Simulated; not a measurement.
# BeAu: properties of a relaxed candidate, part 3 of 3

Aim: for this structure of BeAu, see whether it has a gap, which orbitals make up the states near it and how charge is shared, tighten the relaxation, compute its phonons and get its elastic tensor.

DFT PBE, scalar-relativistic, plane waves, PAW. The steps go on from the part before.

### Step 9. Strained cells: the elastic tensor

Input file input.yaml:

```yaml
crystal:
  lattice:
    - [3.348163014, 0.0, 0.0]
    - [-1.674081507, 2.8995942262, 0.0]
    - [0.0, 0.0, 2.9245970457]
  atoms:
    - { symbol: Be, position: [0.6666666667, 0.3333333333, 0.0] }
    - { symbol: Au, position: [0.0, 0.0, 0.5] }
basis:
  ecutwfc: 420
kpoints:
  mp_grid: { grid: [18, 18, 20] }
hamiltonian:
  xc: pbe
scf:
  occupations: { method: fermi_dirac, width: 0.15 }
output:
  forces: true
  stress: true
  eigenvalues: true
elastic:
  mode: relaxed_ion
  amplitude: 0.005
```

Command:

```sh
dft run input.yaml --threads 1 --pin off --max-ram 2560MiB --backend cpu --events-out ev --progress --plain --runs-dir out
```

Log:

```text
Warning: RAYON_NUM_THREADS=1 ignored (pool sized by the plan → 1); use --threads N
band count auto-derived: 16 (N_el = 21.0; filled up to band 11; 15 by the electrons, moments and atoms)
Engine: dft, aarch64-unknown-linux-gnu
Pseudopotentials: kind: paw
Pseudopotential: Be, paw, valence charge 2, recommended cutoff 420 eV (normal), Be.paw
Pseudopotential: Au, paw, valence charge 19, recommended cutoff 420 eV (normal), Au.paw
Functional definition: PBE
  parameter kappa = 0.804
  parameter beta = 0.06672455060314922
  exchange = pbe_x(kappa = kappa, mu = beta*pi^2/3)
  correlation = pbe_c(beta = beta)
Crystal: 2 atoms, lattice volume = 28.393 Å³
Basis set: ecut = 420 eV, 573 PW (Γ), exchange–correlation on 48×48×40 points (8 copies of the dense FFT grid, shifted against one another)
Bands: 16, of which v1, the nominal top of the filled ones, is band 11 counted from 1 (10 counted from 0)
Symmetry: 12 space group operations
Space group: P-6m2 (ITA 187), of the structure as read, at distance tolerance 3.1e-5 Å
k-points: 407 of 6480 (time reversal used)
Non-local potential: Be, projectors of the file, l = 0: 2, l = 1: 2, l = 2: 1
Non-local potential: Au, projectors of the file, l = 0: 3, l = 1: 2, l = 2: 2, l = 3: 1
PAW form: soft (Blöchl's): semilocal exchange-correlation on the pseudo side does not see the compensation charge
PAW one-centre angular grid: Be, 110 points (default); XC on 64 Gauss nodes
PAW one-centre angular grid: Au, 590 points (default); XC on 64 Gauss nodes
Initial density: superposition of atomic densities (neutral atoms: chi_scale 0, normalization atom), corrected by the library's trained network
Initial wavefunctions: pseudopotential atomic-orbital guess
Functional: x = pbe(κ = 0.804, μ = 0.2195149727645171), c = pbe(β = 0.06672455060314922)
SCF iter   1: F=—  HF=-13242.205380 eV  |F-HF|=—  |Δ(HF+E_count)|=         —  Δρ=4.03e-3  dr2=2.92e-3  ethr=1.77e-3  ⟨swp⟩=5.1  Hψ=33696  notcnv=0
preconditioner: auto → none  [metal: Δε(μ)=0.011 eV  Ē_g=12.733 eV  σ=0.150 eV  W_gap=0.02  n_scr=8 (ndim 8)  ℏωp=25.1 eV  f_vac=0.000  D(μ)=0.59/eV (n_scr^D=0)  sad-step TF]
SCF iter   2: F=—  HF=-13242.205372 eV  |F-HF|=—  |Δ(HF+E_count)|=   8.27e-6  Δρ=2.24e-3  dr2=8.66e-4  ethr=1.39e-5  ⟨swp⟩=1.8  Hψ=10942  notcnv=0
SCF iter   3: F=—  HF=-13242.205476 eV  |F-HF|=—  |Δ(HF+E_count)|=   1.04e-4  Δρ=4.92e-4  dr2=7.34e-5  ethr=4.12e-6  ⟨swp⟩=2.0  Hψ=8824  notcnv=0
SCF iter   4: F=—  HF=-13242.205487 eV  |F-HF|=—  |Δ(HF+E_count)|=   1.05e-5  Δρ=1.78e-4  dr2=1.02e-5  ethr=3.50e-7  ⟨swp⟩=2.1  Hψ=9042  notcnv=0
SCF iter   5: F=—  HF=-13242.205482 eV  |F-HF|=—  |Δ(HF+E_count)|=   4.14e-6  Δρ=2.56e-5  dr2=1.74e-7  ethr=4.87e-8  ⟨swp⟩=2.6  Hψ=9018  notcnv=0
SCF iter   6: F=—  HF=-13242.205483 eV  |F-HF|=—  |Δ(HF+E_count)|=   3.00e-8  Δρ=1.00e-5  dr2=4.25e-8  ethr=8.28e-10  ⟨swp⟩=2.2  Hψ=9887  notcnv=0
SCF iter   7: F=—  HF=-13242.205483 eV  |F-HF|=—  |Δ(HF+E_count)|=   1.11e-8  Δρ=1.23e-6  dr2=6.29e-10  ethr=2.02e-10  ⟨swp⟩=2.0  Hψ=7645  notcnv=0
SCF iter   8: F=—  HF=-13242.205483 eV  |F-HF|=—  |Δ(HF+E_count)|=  1.60e-10  Δρ=1.80e-7  dr2=9.45e-12  ethr=3.00e-12  ⟨swp⟩=2.1  Hψ=8895  notcnv=0
SCF iter   9: F=-13242.205483 eV  HF=-13242.205483 eV  |F-HF|=0.00e0  |Δ(HF+E_count)|=    0.00e0  Δρ=1.36e-8  dr2=3.08e-14  ethr=1.00e-12  ⟨swp⟩=4.4  Hψ=27593  notcnv=0
SCF 1 converged in 9 iterations: F = -13242.205483 eV  dr2 = 3.08e-14
Crystal: 2 atoms, lattice volume = 28.109 Å³
Symmetry: 4 space group operations
k-points: 1001 of 6480 (time reversal used)
Initial density: handed on by an earlier stage of this run
Initial wavefunctions: pseudopotential atomic-orbital guess (no wavefunctions were taken with the density)
iter 1 solved again at ethr=1.26e-3 eV; its pass at ethr=3.10e-3 eV (dr2=2.65e-1 eV) is discarded
SCF iter   1: F=—  HF=-13242.290305 eV  |F-HF|=—  |Δ(HF+E_count)|=         —  Δρ=3.22e-2  dr2=2.68e-1  ethr=1.26e-3  ⟨swp⟩=1.0  Hψ=104370  notcnv=0
preconditioner: auto → none  [metal: Δε(μ)=0.007 eV  Ē_g=12.631 eV  σ=0.150 eV  W_gap=0.01  n_scr=8 (ndim 8)  ℏωp=25.3 eV  f_vac=0.000  D(μ)=0.59/eV (n_scr^D=0)]
SCF iter   2: F=—  HF=-13242.228968 eV  |F-HF|=—  |Δ(HF+E_count)|=   6.13e-2  Δρ=1.52e-2  dr2=8.80e-2  ethr=1.26e-3  ⟨swp⟩=2.4  Hψ=29398  notcnv=0
SCF iter   3: F=—  HF=-13242.205065 eV  |F-HF|=—  |Δ(HF+E_count)|=   2.39e-2  Δρ=4.20e-3  dr2=2.48e-3  ethr=4.19e-4  ⟨swp⟩=2.7  Hψ=30878  notcnv=0  defer=44
SCF iter   4: F=—  HF=-13242.204257 eV  |F-HF|=—  |Δ(HF+E_count)|=   8.07e-4  Δρ=4.18e-4  dr2=1.96e-5  ethr=1.18e-5  ⟨swp⟩=2.3  Hψ=25622  notcnv=0  defer=44
SCF iter   5: F=—  HF=-13242.204317 eV  |F-HF|=—  |Δ(HF+E_count)|=   5.94e-5  Δρ=1.55e-4  dr2=8.46e-6  ethr=9.32e-8  ⟨swp⟩=2.0  Hψ=26067  notcnv=0  defer=44
SCF iter   6: F=—  HF=-13242.204305 eV  |F-HF|=—  |Δ(HF+E_count)|=   1.14e-5  Δρ=3.83e-5  dr2=4.54e-7  ethr=4.03e-8  ⟨swp⟩=2.7  Hψ=22763  notcnv=0  defer=44
SCF iter   7: F=—  HF=-13242.204306 eV  |F-HF|=—  |Δ(HF+E_count)|=   5.81e-7  Δρ=4.35e-6  dr2=4.57e-9  ethr=2.16e-9  ⟨swp⟩=2.6  Hψ=22884  notcnv=0  defer=44
SCF iter   8: F=—  HF=-13242.204306 eV  |F-HF|=—  |Δ(HF+E_count)|=  8.40e-10  Δρ=6.53e-7  dr2=3.89e-11  ethr=2.18e-11  ⟨swp⟩=2.0  Hψ=26037  notcnv=0  defer=44
SCF iter   9: F=—  HF=-13242.204306 eV  |F-HF|=—  |Δ(HF+E_count)|=  1.27e-11  Δρ=1.03e-7  dr2=1.57e-12  ethr=1.85e-13 (applied; sched 1.00e-12)  ⟨swp⟩=2.5  Hψ=24134  notcnv=0  defer=365
SCF iter  10: F=-13242.204306 eV  HF=-13242.204306 eV  |F-HF|=9.09e-12  |Δ(HF+E_count)|=    0.00e0  Δρ=1.10e-8  dr2=7.55e-15  ethr=1.00e-12  ⟨swp⟩=4.1  Hψ=48181  notcnv=0
SCF 2 converged in 10 iterations: F = -13242.204306 eV  dr2 = 7.55e-15
relax step   1: F+E_penalty+E_count = -13242.20430606 eV  Δ(F+E_penalty+E_count) = +0.000e0 eV  max|allowed force component| = 3.493e-2 eV/Å  Δτ_max = 0.0000 Å  (10 SCF iters, accepted)
Initial wavefunctions: those handed on with the density
iter 1 solved again at ethr=7.07e-8 eV; its pass at ethr=3.10e-3 eV (dr2=1.48e-5 eV) is discarded
SCF iter   1: F=—  HF=-13242.204406 eV  |F-HF|=—  |Δ(HF+E_count)|=         —  Δρ=3.37e-4  dr2=1.59e-5  ethr=7.07e-8  ⟨swp⟩=2.1  Hψ=87070  notcnv=0  defer=138
preconditioner: auto → none  [metal: Δε(μ)=0.020 eV  Ē_g=12.831 eV  σ=0.150 eV  W_gap=0.03  n_scr=8 (ndim 8)  ℏωp=25.3 eV  f_vac=0.000  D(μ)=0.58/eV (n_scr^D=0)]
SCF iter   2: F=—  HF=-13242.204425 eV  |F-HF|=—  |Δ(HF+E_count)|=   1.88e-5  Δρ=1.49e-4  dr2=2.66e-6  ethr=7.07e-8  ⟨swp⟩=1.0  Hψ=15664  notcnv=0  defer=138
SCF iter   3: F=—  HF=-13242.204422 eV  |F-HF|=—  |Δ(HF+E_count)|=   2.81e-6  Δρ=1.59e-5  dr2=4.60e-8  ethr=1.26e-8  ⟨swp⟩=1.0  Hψ=15664  notcnv=0  defer=138
SCF iter   4: F=—  HF=-13242.204422 eV  |F-HF|=—  |Δ(HF+E_count)|=   4.77e-7  Δρ=7.88e-6  dr2=1.95e-8  ethr=2.19e-10  ⟨swp⟩=2.0  Hψ=22460  notcnv=0  defer=138
SCF iter   5: F=—  HF=-13242.204422 eV  |F-HF|=—  |Δ(HF+E_count)|=   4.84e-9  Δρ=1.75e-6  dr2=6.41e-10  ethr=9.29e-11  ⟨swp⟩=2.2  Hψ=21986  notcnv=0  defer=138
SCF iter   6: F=—  HF=-13242.204422 eV  |F-HF|=—  |Δ(HF+E_count)|=  7.82e-11  Δρ=4.71e-7  dr2=2.82e-11  ethr=3.05e-12  ⟨swp⟩=2.4  Hψ=22375  notcnv=0  defer=138
SCF iter   7: F=—  HF=-13242.204422 eV  |F-HF|=—  |Δ(HF+E_count)|=    0.00e0  Δρ=6.67e-8  dr2=4.66e-13  ethr=1.34e-13 (applied; sched 1.00e-12)  ⟨swp⟩=1.2  Hψ=17071  notcnv=0  defer=352
SCF iter   8: F=-13242.204422 eV  HF=-13242.204422 eV  |F-HF|=0.00e0  |Δ(HF+E_count)|=  1.82e-12  Δρ=7.61e-9  dr2=5.15e-15  ethr=1.00e-12  ⟨swp⟩=4.0  Hψ=48045  notcnv=0
SCF 3 converged in 8 iterations: F = -13242.204422 eV  dr2 = 5.15e-15
relax step   2: F+E_penalty+E_count = -13242.20442174 eV  Δ(F+E_penalty+E_count) = -1.157e-4 eV  max|allowed force component| = 1.450e-2 eV/Å  Δτ_max = 0.0023 Å  (8 SCF iters, accepted)
SCF iter   1: F=—  HF=-13242.204429 eV  |F-HF|=—  |Δ(HF+E_count)|=         —  Δρ=2.40e-4  dr2=8.05e-6  ethr=3.82e-7  ⟨swp⟩=5.7  Hψ=64909  notcnv=0  defer=338
preconditioner: auto → none  [metal: Δε(μ)=0.019 eV  Ē_g=12.830 eV  σ=0.150 eV  W_gap=0.03  n_scr=8 (ndim 8)  ℏωp=25.3 eV  f_vac=0.000  D(μ)=0.58/eV (n_scr^D=0)]
SCF iter   2: F=—  HF=-13242.204445 eV  |F-HF|=—  |Δ(HF+E_count)|=   1.62e-5  Δρ=1.06e-4  dr2=1.35e-6  ethr=3.84e-8  ⟨swp⟩=1.0  Hψ=24026  notcnv=0  defer=335
SCF iter   3: F=—  HF=-13242.204446 eV  |F-HF|=—  |Δ(HF+E_count)|=   5.80e-7  Δρ=1.30e-5  dr2=3.87e-8  ethr=6.43e-9  ⟨swp⟩=1.0  Hψ=15838  notcnv=0  defer=335
SCF iter   4: F=—  HF=-13242.204446 eV  |F-HF|=—  |Δ(HF+E_count)|=   3.93e-9  Δρ=6.95e-6  dr2=1.45e-8  ethr=1.84e-10  ⟨swp⟩=2.0  Hψ=22284  notcnv=0  defer=335
SCF iter   5: F=—  HF=-13242.204446 eV  |F-HF|=—  |Δ(HF+E_count)|=   3.35e-9  Δρ=1.73e-6  dr2=6.37e-10  ethr=6.92e-11  ⟨swp⟩=2.5  Hψ=22201  notcnv=0  defer=335
SCF iter   6: F=—  HF=-13242.204446 eV  |F-HF|=—  |Δ(HF+E_count)|=  1.09e-10  Δρ=4.56e-7  dr2=3.64e-11  ethr=3.03e-12  ⟨swp⟩=2.6  Hψ=22628  notcnv=0  defer=335
SCF iter   7: F=—  HF=-13242.204446 eV  |F-HF|=—  |Δ(HF+E_count)|=  5.46e-12  Δρ=5.49e-8  dr2=4.00e-13  ethr=1.74e-13 (applied; sched 1.00e-12)  ⟨swp⟩=2.1  Hψ=22637  notcnv=0  defer=351
SCF iter   8: F=-13242.204446 eV  HF=-13242.204446 eV  |F-HF|=7.28e-12  |Δ(HF+E_count)|=  1.82e-12  Δρ=5.70e-9  dr2=3.10e-15  ethr=1.00e-12  ⟨swp⟩=4.0  Hψ=48099  notcnv=0
SCF 4 converged in 8 iterations: F = -13242.204446 eV  dr2 = 3.10e-15
relax step   3: F+E_penalty+E_count = -13242.20444562 eV  Δ(F+E_penalty+E_count) = -2.388e-5 eV  max|allowed force component| = 1.332e-4 eV/Å  Δτ_max = 0.0017 Å  (8 SCF iters, accepted)
[... from here on, the SCF cycles and remarks between the steps are left out ...]
relax step   4: F+E_penalty+E_count = -13242.20444562 eV  Δ(F+E_penalty+E_count) = -1.968e-9 eV  max|allowed force component| = 1.627e-5 eV/Å  Δτ_max = 0.0000 Å  (6 SCF iters, accepted)
relax step   1: F+E_penalty+E_count = -13242.20519115 eV  Δ(F+E_penalty+E_count) = +0.000e0 eV  max|allowed force component| = 1.711e-2 eV/Å  Δτ_max = 0.0000 Å  (10 SCF iters, accepted)
relax step   2: F+E_penalty+E_count = -13242.20522516 eV  Δ(F+E_penalty+E_count) = -3.401e-5 eV  max|allowed force component| = 4.607e-4 eV/Å  Δτ_max = 0.0019 Å  (8 SCF iters, accepted)
relax step   3: F+E_penalty+E_count = -13242.20522519 eV  Δ(F+E_penalty+E_count) = -2.452e-8 eV  max|allowed force component| = 2.154e-6 eV/Å  Δτ_max = 0.0001 Å  (6 SCF iters, accepted)
relax step   1: F+E_penalty+E_count = -13242.20519885 eV  Δ(F+E_penalty+E_count) = +0.000e0 eV  max|allowed force component| = 1.642e-2 eV/Å  Δτ_max = 0.0000 Å  (10 SCF iters, accepted)
relax step   2: F+E_penalty+E_count = -13242.20523116 eV  Δ(F+E_penalty+E_count) = -3.231e-5 eV  max|allowed force component| = 6.423e-4 eV/Å  Δτ_max = 0.0019 Å  (8 SCF iters, accepted)
relax step   3: F+E_penalty+E_count = -13242.20523121 eV  Δ(F+E_penalty+E_count) = -4.982e-8 eV  max|allowed force component| = 3.014e-6 eV/Å  Δτ_max = 0.0001 Å  (6 SCF iters, accepted)
relax step   1: F+E_penalty+E_count = -13242.20436014 eV  Δ(F+E_penalty+E_count) = +0.000e0 eV  max|allowed force component| = 3.215e-2 eV/Å  Δτ_max = 0.0000 Å  (10 SCF iters, accepted)
relax step   2: F+E_penalty+E_count = -13242.20448623 eV  Δ(F+E_penalty+E_count) = -1.261e-4 eV  max|allowed force component| = 4.219e-4 eV/Å  Δτ_max = 0.0039 Å  (8 SCF iters, accepted)
relax step   3: F+E_penalty+E_count = -13242.20448625 eV  Δ(F+E_penalty+E_count) = -2.200e-8 eV  max|allowed force component| = 4.038e-6 eV/Å  Δτ_max = 0.0001 Å  (6 SCF iters, accepted)
relax step   1: F+E_penalty+E_count = -13242.20489193 eV  Δ(F+E_penalty+E_count) = +0.000e0 eV  max|allowed force component| = 1.278e-3 eV/Å  Δτ_max = 0.0000 Å  (9 SCF iters, accepted)
relax step   2: F+E_penalty+E_count = -13242.20489209 eV  Δ(F+E_penalty+E_count) = -1.591e-7 eV  max|allowed force component| = 5.348e-4 eV/Å  Δτ_max = 0.0001 Å  (6 SCF iters, accepted)
relax step   3: F+E_penalty+E_count = -13242.20489212 eV  Δ(F+E_penalty+E_count) = -3.395e-8 eV  max|allowed force component| = 5.961e-6 eV/Å  Δτ_max = 0.0001 Å  (6 SCF iters, accepted)
relax step   1: F+E_penalty+E_count = -13242.20533498 eV  Δ(F+E_penalty+E_count) = +0.000e0 eV  max|allowed force component| = 3.191e-4 eV/Å  Δτ_max = 0.0000 Å  (9 SCF iters, accepted)
relax step   2: F+E_penalty+E_count = -13242.20533499 eV  Δ(F+E_penalty+E_count) = -1.202e-8 eV  max|allowed force component| = 7.883e-6 eV/Å  Δτ_max = 0.0000 Å  (6 SCF iters, accepted)
relax step   1: F+E_penalty+E_count = -13242.20533498 eV  Δ(F+E_penalty+E_count) = +0.000e0 eV  max|allowed force component| = 3.191e-4 eV/Å  Δτ_max = 0.0000 Å  (9 SCF iters, accepted)
iter 1 solved again at ethr=1.89e-11 eV; its pass at ethr=3.10e-3 eV (dr2=3.98e-9 eV) is discarded
SCF iter   1: F=—  HF=-13242.205316 eV  |F-HF|=—  |Δ(HF+E_count)|=         —  Δρ=3.24e-6  dr2=1.62e-9  ethr=1.89e-11  ⟨swp⟩=2.7  Hψ=165252  notcnv=0
SCF iter   2: F=—  HF=-13242.205335 eV  |F-HF|=—  |Δ(HF+E_count)|=   1.92e-5  Δρ=1.67e-6  dr2=5.88e-10  ethr=7.70e-12  ⟨swp⟩=2.1  Hψ=44265  notcnv=0
SCF iter   3: F=—  HF=-13242.205335 eV  |F-HF|=—  |Δ(HF+E_count)|=  8.73e-11  Δρ=8.92e-7  dr2=1.82e-10  ethr=2.80e-12  ⟨swp⟩=2.0  Hψ=37120  notcnv=0
SCF iter   4: F=—  HF=-13242.205335 eV  |F-HF|=—  |Δ(HF+E_count)|=  4.18e-11  Δρ=1.63e-7  dr2=3.67e-12  ethr=8.66e-13 (applied; sched 1.00e-12)  ⟨swp⟩=2.7  Hψ=40158  notcnv=0
SCF iter   5: F=—  HF=-13242.205335 eV  |F-HF|=—  |Δ(HF+E_count)|=  5.46e-12  Δρ=4.09e-8  dr2=2.50e-13  ethr=1.75e-14 (applied; sched 1.00e-12)  ⟨swp⟩=1.3  Hψ=29638  notcnv=0
SCF iter   6: F=-13242.205335 eV  HF=-13242.205335 eV  |F-HF|=5.46e-12  |Δ(HF+E_count)|=  7.28e-12  Δρ=3.67e-9  dr2=2.96e-15  ethr=1.00e-12  ⟨swp⟩=4.0  Hψ=81604  notcnv=0
SCF 31 converged in 6 iterations: F = -13242.205335 eV  dr2 = 2.96e-15
relax step   2: F+E_penalty+E_count = -13242.20533499 eV  Δ(F+E_penalty+E_count) = -9.915e-9 eV  max|allowed force component| = 1.335e-4 eV/Å  Δτ_max = 0.0000 Å  (6 SCF iters, accepted)
SCF iter   1: F=—  HF=-13242.205316 eV  |F-HF|=—  |Δ(HF+E_count)|=         —  Δρ=2.41e-6  dr2=9.50e-10  ethr=3.99e-11  ⟨swp⟩=6.4  Hψ=155751  notcnv=0
Step cancelled. What follows is not a result of the run: it is the report of the last solve that finished, which converged after 6 SCF iterations.
Free energy (F): -13242.205335 eV
Harris-Foulkes:  -13242.205335 eV  (|F-HF|=5.46e-12)
Internal energy: -13242.161877 eV  (E = F + TS)
E sigma→0 (E₀):  -13242.183606 eV
Entropy (-TS):   -0.043458 eV (-21.729 meV/atom)
Fermi energy:    14.590309 eV
--- Per-component energies (eV) ---
  E_band       = -318.307615
  E_kinetic    = 622.576964
  E_local      = -2326.082146  (includes V_loc(G=0)·N_el)
  E_nonlocal   = 75.603645
  E_hartree    = 983.369567
  E_xc         = -247.781201
  E_vxc        = -296.103024  (∫ρ·V_xc dr)
  E_paw        = -9764.668199  (= ΣΔE_a)
  E_vpaw       = -361.043560  (= ΣTr[D̂ρ^β])
  E_aug_tail   = 0.001371  (compensation charges beyond the density's cutoff)
  E_ewald      = -2585.181878
  E_smearing   = -0.043458  (= −TS)
  E_closure    = 0.000000  (closes the sum)
  Σ components = -13242.205335   (vs F -13242.205335, Δ=0.00e0)
--- Forces (eV/Å), atoms counted from 1 ---
  atom   1  Be     0.00000000    -0.00013354    -0.00000134
  atom   2  Au     0.00000000     0.00013344     0.00000134
  max |Σ_I F_I| component: 1.05e-7 eV/Å
End of that report.
Error: SIGTERM received: cancelled by the caller after 1 completed SCF iterations
```

Wall time 15 min (1 thread of Arm Neoverse V2, shared host).

The run hit its time limit, so its numbers aren't used.

### Step 10. Results

What follows sums up all 3 parts.

| quantity | value |
| --- | --- |
| gap | none (metal) |
| states at the Fermi level | 0.60 per eV per cell |
| Bader charges | Be +1.49, Au -1.49 e |
| optical modes at Γ | 332 to 365 cm⁻¹ |

What this shows: Bands cross the Fermi level: a metal at this level of theory. Charge transfer between the atoms is strong (Bader charges up to 1.5 e). All optical modes at Γ are real, so no distortion that keeps the cell lowers the energy to second order; that says nothing of other wave vectors. These runs have no spin-orbit coupling; with Au it would split and shift bands. In a metal such response values depend on mesh and smearing, which were not converged here.
